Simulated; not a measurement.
# CBr₃Cl: up Jacob's ladder to CCSD(T)

Aim: compute CBr₃Cl with functionals from several rungs and with coupled cluster. The yardstick is the atomisation energy at the CCSD(T) limit.

Program: an electronic-structure code, Gaussian basis. Level of theory: functionals in def2-TZVPP, the program's frozen cores in correlated methods. These are calculated values, not measurements.

Plan: LDA (SPW92), PBE-D4, revPBE-D4, BLYP-D4, r2SCAN-D4, B97M-V, PBE0-D4, B3LYP-D4, r2SCANh-D4, r2SCAN0-D4, HSE06-D4, BHLYP-D4, CAM-B3LYP-D4, LC-ωPBE, ωB97X-V, ωB97M-V, B2PLYP, PBE-QIDH; CCSD(T)/def2-SVP; CCSD(T)/def2-TZVPP; MP2/def2-QZVPP; extrapolation to the limit; RPA on PBE.

## (1) The relaxed structure

All runs share one geometry, relaxed beforehand with PBE0-D4 in a triple-zeta def2 set.

5 atoms, charge 0, spin multiplicity 1.

Atoms are counted from 1 here; the program's logs count them from 0.

Bond lengths: Cl1–C2 1.751 Å, C2–Br3 1.936 Å, C2–Br4 1.936 Å, C2–Br5 1.936 Å. Angles: Cl1–C2–Br3 109.6°, Cl1–C2–Br4 109.6°, Cl1–C2–Br5 109.6°, Br3–C2–Br4 109.3°, Br3–C2–Br5 109.3°, Br4–C2–Br5 109.3°.

## (2) LDA

This LDA is Slater exchange with PW92 correlation.

Input file in.yaml:

```yaml
crystal:
  periodic: [false, false, false]
  atoms:
    - {symbol: Cl, position_ang: [0.512260, -0.976931, 1.417206]}
    - {symbol: C, position_ang: [0.021307, -0.036398, 0.023831]}
    - {symbol: Br, position_ang: [-1.492754, 1.077007, 0.490559]}
    - {symbol: Br, position_ang: [-0.479714, -1.225175, -1.420357]}
    - {symbol: Br, position_ang: [1.488801, 1.087897, -0.552639]}
basis:
  gaussian: {orbitals: def2-TZVPP}
hamiltonian: {xc: lda}
output: {orbitals: {seedname: orbitals}}
```

Command:

```
> dft run in.yaml --threads 2 --pin off --events-out ev --progress --plain --max-ram 22528MiB --backend cpu
```

After this run come: PBE-D4 (GGA); revPBE-D4 (GGA); BLYP-D4 (GGA); r2SCAN-D4 (meta-GGA); B97M-V (meta-GGA); B3LYP-D4 (hybrid); r2SCANh-D4 (hybrid); r2SCAN0-D4 (hybrid); HSE06-D4 (hybrid); BHLYP-D4 (hybrid); CAM-B3LYP-D4 (range-separated); LC-ωPBE (range-separated); ωB97X-V (range-separated); ωB97M-V (range-separated); B2PLYP (double hybrid); PBE-QIDH (double hybrid); CCSD(T) in def2-SVP; CCSD(T) in def2-TZVPP; MP2 in def2-QZVPP; RPA on PBE orbitals.

Q: Predict the results of all the runs planned. Wanted: atomisation energy, CCSD(T)/CBS; farthest beyond LDA; mean size of error, GGA; mean size of error, meta-GGA; mean size of error, hybrid; mean size of error, range-separated; mean size of error, double hybrid; gap, smallest and largest; T1 diagnostic.

The runs gave:

```
                               quantity                                  value
        atomisation energy, CCSD(T)/CBS                              12.237 eV
    functionals within 0.122 eV (1.0 %)                    r2SCAN-D4, PBE-QIDH
                    farthest beyond LDA                   BHLYP-D4 (-1.437 eV)
                mean size of error, GGA                               0.455 eV
           mean size of error, meta-GGA                               0.160 eV
             mean size of error, hybrid                               0.502 eV
    mean size of error, range-separated                               0.494 eV
      mean size of error, double hybrid                               0.385 eV
              gap, smallest and largest  3.60 eV (BLYP-D4), 11.08 eV (LC-ωPBE)
                          T1 diagnostic                                 0.0081
triples share of the correlation energy                                  4.1 %
```

What this shows: LDA overbinds by 3.389 eV (28 %). PBE-D4 is off by +0.837 eV. Double hybrids carry the basis error of their MP2 part in triple zeta, and no dispersion term here, so their miss is partly the set-up's. Taken by rung, meta-GGA functionals do best (0.160 eV on average) and hybrid ones worst beyond LDA (0.502 eV). The mean of the hybrids holds BHLYP, with half exact exchange. RPA and LDA stand outside this count. The reference freezes the cores and leaves out relativity and excitations past (T), and its outer-core shells are covered unevenly, so misses under about 0.122 eV can't be ranked. All levels share the lack of spin-orbit coupling, which lowers the free heavy atoms and so the true binding. Hartree-Fock recovers 51 % of the binding; the rest is correlation. CCSD(T) in def2-SVP is off by -1.645 eV, more than most functionals: a good method in a small basis is no reference. Orbital gaps span 3.6 to 11.1 eV; exact exchange widens them. Against the measured enthalpy of formation, CCSD(T)/CBS is off by -0.530 eV and PBE-D4 by -1.367 eV. Left out at every level are anharmonicity, which would lower the calculated values a little, and the spin-orbit lowering of the Cl, C, Br atoms, which would raise them by several kJ/mol an atom or more for Cl, Br and I; core-valence correlation, missing in the reference, would lower it. Correlated methods include outer-core shells of Br, which these sets cover unevenly.

**Sources of the measured values.**

Active Thermochemical Tables 1.112 reports, for the gas of CBr3Cl at 298.15 K: enthalpy of formation 53 ± 1.6 kJ/mol.

Cost: 23 of the runs behind this (inputs of 5 atoms) took 1.8 to 59 s of wall time each (median 7.5 s), on 2 threads of AMD EPYC 7R13, plus one NVIDIA H100 GPU for 4 of the runs. Among them: BLYP-D4/def2-TZVPP single point, 3 s on 2 threads; CCSD(T)/def2-SVP single point, 3.7 s on one NVIDIA H100 GPU, with 2 threads; PBE0-D4/def2-TZVPP single point, 7 s on 2 threads; r2SCAN-D4/def2-TZVPP single point, 9 s on 2 threads; B97M-V/def2-TZVPP single point, 13 s on 2 threads; PBE0-D4/def2-TZVP vibrational analysis, 59 s on one NVIDIA H100 GPU, with 2 threads. This isn't a like-for-like benchmark. The hosts and some GPUs were shared, and the program was a development build.
